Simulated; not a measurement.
**C₂H₈BCl₂N: reading failed and doubtful runs**

3 inputs were typed for C₂H₈BCl₂N. Each is run as it stands; the log then has to tell whether the result can be used.

The runs use an electronic-structure code, Gaussian basis; the settings change from run to run.

**1. The relaxed structure**

The structure was relaxed beforehand with PBE0-D4 in a triple-zeta def2 set.

SMILES `C[NH2+][B-](C)(Cl)Cl`, 14 atoms, charge 0, spin multiplicity 1.

Atoms are counted from 1 here; the program's logs count them from 0.

Bond lengths: C1–N2 1.475 Å, C1–H7 1.087 Å, C1–H8 1.087 Å, C1–H9 1.090 Å, N2–B3 1.626 Å, N2–H10 1.018 Å, N2–H11 1.018 Å, B3–C4 1.589 Å, B3–Cl5 1.853 Å, B3–Cl6 1.853 Å, C4–H12 1.096 Å, C4–H13 1.092 Å, C4–H14 1.096 Å. Angles: N2–C1–H7 108.2°, N2–C1–H8 108.2°, N2–C1–H9 110.4°, H7–C1–H8 109.1°, H7–C1–H9 110.5°, H8–C1–H9 110.5°, C1–N2–B3 117.8°, C1–N2–H10 109.7°, C1–N2–H11 109.7°, B3–N2–H10 106.0°, B3–N2–H11 106.0°, H10–N2–H11 106.9°, N2–B3–C4 108.0°, N2–B3–Cl5 104.9°, N2–B3–Cl6 104.9°, C4–B3–Cl5 112.9°, C4–B3–Cl6 112.9°, Cl5–B3–Cl6 112.5° and more.

**2. Try 1**

in.yaml reads:

```yaml
crystal:
  periodic: [false, false, false]
  atoms:
    - {symbol: C, position_ang: [0.748932, 1.290382, -1.293223]}
    - {symbol: N, position_ang: [0.355453, 0.000732, -0.694425]}
    - {symbol: B, position_ang: [-0.383169, 0.031123, 0.753553]}
    - {symbol: C, position_ang: [-0.699585, -1.467973, 1.174910]}
    - {symbol: Cl, position_ang: [0.825643, 0.858529, 1.889067]}
    - {symbol: Cl, position_ang: [-1.913269, 1.042807, 0.487908]}
    - {symbol: H, position_ang: [-0.146053, 1.896620, -1.411702]}
    - {symbol: H, position_ang: [1.428551, 1.789930, -0.606836]}
    - {symbol: H, position_ang: [1.230950, 1.129737, -2.257520]}
    - {symbol: H, position_ang: [-0.277250, -0.491132, -1.322180]}
    - {symbol: H, position_ang: [1.176754, -0.589477, -0.578511]}
    - {symbol: H, position_ang: [-1.197461, -1.181011, 2.196326]}
    - {symbol: H, position_ang: [-1.197461, -1.481011, 2.146326]}
    - {symbol: H, position_ang: [0.208634, -2.072912, 1.274940]}
basis:
  gaussian: {orbitals: cc-pVDZ, fitting: {mean_field: def2-universal-jkfit}}
hamiltonian: {xc: {name: rPW86-PBE}}
output: {forces: true}
```

Run with:

```bash
$ dft run in.yaml --threads 4 --pin off --events-out ev --progress --plain --max-ram 11315MiB
```

The log of the run, cut to the lines that bear on the results:

```text
Functional definition: rPW86-PBE
  name "rPW86-PBE"
  cite "Murray, Lee & Langreth, J. Chem. Theory Comput. 5, 2754 (2009) doi:10.1021/ct900365q"
  cite "Perdew, Burke & Ernzerhof, Phys. Rev. Lett. 77, 3865 (1996) doi:10.1103/PhysRevLett.77.3865"
  parent pbe
[...]
702 factors; integrals over basis functions are off by at most 2.4e-1 eV
[...]
mean field -29430.07988952 eV, -1081.5354875153 hartree, gradient 4.0e-5 eV, S^2 0.000000; 0 other end points of the search recorded, 0 dependent functions left out
[...]
reference -29430.07999183 eV, -1081.5354912751 hartree; 33, 33 occupied and 99, 99 virtual orbitals, 702 factors
Total energy: -29430.07999183 eV, -1081.5354912751 hartree
Atom 0 at     0.748932     1.290382    -1.293223 Å, force     0.096653     0.101387    -0.069402 eV/Å
Atom 1 at     0.355453     0.000732    -0.694425 Å, force    -0.183160    -0.192011     0.342907 eV/Å
Atom 2 at    -0.383169     0.031123     0.753553 Å, force    -0.446418    -0.758909     0.157866 eV/Å
Atom 3 at    -0.699585    -1.467973     1.174910 Å, force     1.300747     0.358088    -5.738076 eV/Å
Atom 4 at     0.825643     0.858529     1.889067 Å, force     0.792367     0.891160     0.599544 eV/Å
Atom 5 at    -1.913269     1.042807     0.487908 Å, force    -0.579159     0.510082     0.061784 eV/Å
Atom 6 at    -0.146053     1.896620    -1.411702 Å, force    -0.400996     0.281011    -0.049281 eV/Å
Atom 7 at     1.428551     1.789930    -0.606836 Å, force     0.311297     0.256079     0.308721 eV/Å
Atom 8 at     1.230950     1.129737    -2.257520 Å, force     0.206029    -0.075786    -0.420961 eV/Å
Atom 9 at    -0.277250    -0.491132    -1.322180 Å, force    -0.376567    -0.399260    -0.311350 eV/Å
Atom 10 at     1.176754    -0.589477    -0.578511 Å, force     0.477621    -0.360389    -0.039844 eV/Å
Atom 11 at    -1.197461    -1.181011     2.196326 Å, force     0.795870   117.338991    20.547011 eV/Å
Atom 12 at    -1.197461    -1.481011     2.146326 Å, force    -2.056741  -117.757657   -16.641888 eV/Å
Atom 13 at     0.208634    -2.072912     1.274940 Å, force     0.062457    -0.192785     1.252968 eV/Å
Dipole moment:     0.584778    -0.288940    -0.739374 e Å
```

Wall time 3.5 s (4 threads of Arm Neoverse V2, shared host).

Diagnosis: The run converged, but a converged run isn't a right one. One atom was put on top of another. The shortest distance is 0.30 Å (H12–H13), against 1.02 Å in the relaxed molecule. Its energy is no property of the relaxed molecule. Cure: restore the atom's position.

**3. Try 2**

in.yaml reads:

```yaml
crystal:
  periodic: [false, false, false]
  atoms:
    - {symbol: C, position_ang: [0.866251, 1.194693, -1.282897]}
    - {symbol: N, position_ang: [0.406925, -0.025149, -0.658666]}
    - {symbol: B, position_ang: [-0.372579, -0.087268, 0.794909]}
    - {symbol: C, position_ang: [-0.795519, -1.588646, 1.174248]}
    - {symbol: Cl, position_ang: [0.925709, 0.973524, 1.782757]}
    - {symbol: Cl, position_ang: [-1.712980, 0.797841, 0.444510]}
    - {symbol: H, position_ang: [-0.112995, 2.050777, -1.341293]}
    - {symbol: H, position_ang: [1.481131, 1.820769, -0.648072]}
    - {symbol: H, position_ang: [1.217201, 1.184649, -2.270657]}
    - {symbol: H, position_ang: [-0.290089, -0.417305, -1.293165]}
    - {symbol: H, position_ang: [1.149026, -0.611327, -0.429376]}
    - {symbol: H, position_ang: [-1.501921, -1.933928, 0.529716]}
    - {symbol: H, position_ang: [-1.124443, -1.533535, 2.107097]}
    - {symbol: H, position_ang: [0.329198, -2.095302, 1.264059]}
basis:
  gaussian: {orbitals: aug-pcseg-2}
hamiltonian: {xc: {name: HF}}
correlation: {active_space: {window: {electrons: 3, orbitals: 2}}}
output: {forces: true}
```

The command is unchanged.

The log of the run:

```text
Functional definition: HF
  name "HF"
  cite "Fock, Z. Phys. 61, 126 (1930) doi:10.1007/BF01340294"
  parent pbe
  exchange = exact_x
  correlation = 0
2841 factors; integrals over basis functions are off by at most 1.2e-3 eV
mean field evaluation 1: about -29346.1674 eV, gradient 4.1e1 eV
mean field evaluation 2: about -29346.3389 eV, gradient 4.1e1 eV
mean field evaluation 4: about -29350.7474 eV, gradient 4.3e0 eV
mean field evaluation 8: about -29350.8178 eV, gradient 9.1e-2 eV
mean field -29350.81786233 eV, -1078.6226617416 hartree, gradient 7.6e-6 eV, S^2 0.000000; 0 other end points of the search recorded, 0 dependent functions left out
reference -29350.81786233 eV, -1078.6226617416 hartree; 33, 33 occupied and 435, 435 virtual orbitals, 2841 factors
Error: 3 electrons in 2 orbitals form no window around the highest filled level of the reference
```

Wall time 20 s (4 threads of Arm Neoverse V2, shared host); peak memory 3.5 GiB.

Diagnosis: The run stopped with an error. The active space doesn't fit the electrons. Its coordinates are also moved off the relaxed structure (shortest distance 0.97 Å, against 1.02 Å), and have to be restored too. Fix: choose a window whose electrons and orbitals fit the reference.

**4. Try 3**

in.yaml reads:

```yaml
crystal:
  periodic: [true, true, true]
  atoms:
    - {symbol: C, position_ang: [0.748932, 1.290382, -1.293223]}
    - {symbol: N, position_ang: [0.355453, 0.000732, -0.694425]}
    - {symbol: B, position_ang: [-0.383169, 0.031123, 0.753553]}
    - {symbol: C, position_ang: [-0.699585, -1.467973, 1.174910]}
    - {symbol: Cl, position_ang: [0.825643, 0.858529, 1.889067]}
    - {symbol: Cl, position_ang: [-1.913269, 1.042807, 0.487908]}
    - {symbol: H, position_ang: [-0.146053, 1.896620, -1.411702]}
    - {symbol: H, position_ang: [1.428551, 1.789930, -0.606836]}
    - {symbol: H, position_ang: [1.230950, 1.129737, -2.257520]}
    - {symbol: H, position_ang: [-0.277250, -0.491132, -1.322180]}
    - {symbol: H, position_ang: [1.176754, -0.589477, -0.578511]}
    - {symbol: H, position_ang: [-1.370928, -1.966655, 0.466793]}
    - {symbol: H, position_ang: [-1.197461, -1.481011, 2.146326]}
    - {symbol: H, position_ang: [0.208634, -2.072912, 1.274940]}
basis:
  gaussian: {orbitals: aug-cc-pVTZ}
total_charge: 1
magnetization: {spin_polarized: true, initial_magnetization: 1}
hamiltonian: {xc: {name: r2SCANh}, dispersion: d4}
accuracy: high
```

Same command.

The log of the run:

```text
Error: YAML parse error: error: line 2 column 3: crystal: missing field `lattice` (a structure is typed as `lattice` and `atoms`, a molecule's as `atoms` in Å alone, or read from a run's directory, `checkpoint`)
 --> <input>:2:3
  |
1 | crystal:
2 |   periodic: [true, true, true]
  |   ^ crystal: missing field `lattice` (a structure is typed as `lattice` and `atoms`, a molecule's as `atoms` in Å alone, or read from a run's directory, `checkpoint`)
3 |   atoms:
4 |     - {symbol: C, position_ang: [0.748932, 1.290382, -1.293223]}
  |
```

Run time: 0.05 s. Hardware: 4 threads of Arm Neoverse V2, shared host.

**Diagnosis.** The program refused the input. The molecule is marked periodic without a cell. It also asks for charge 1 and multiplicity 2, another species or state than the molecule above. To mend it, set periodic to false, or give a lattice, and set charge and spin to those of the species named.

**5. How the tries ended**

| try | level | ended | cause | time |
| --- | --- | --- | --- | --- |
| 1 | rPW86-PBE/cc-pVDZ | converged | one atom was put on top of another | 3.5 s |
| 2 | HF/aug-pcseg-2 | stopped by an error | the active space doesn't fit the electrons | 20 s |
| 3 | r2SCANh/aug-cc-pVTZ | refused | the molecule is marked periodic without a cell | 0.05 s |

In words: 1 converged, 1 stopped by an error, 1 refused. A refusal costs next to no computing time. The dangerous case is the input that converges on a wrong geometry, charge, spin, basis or grid: often only a look at the input shows it.
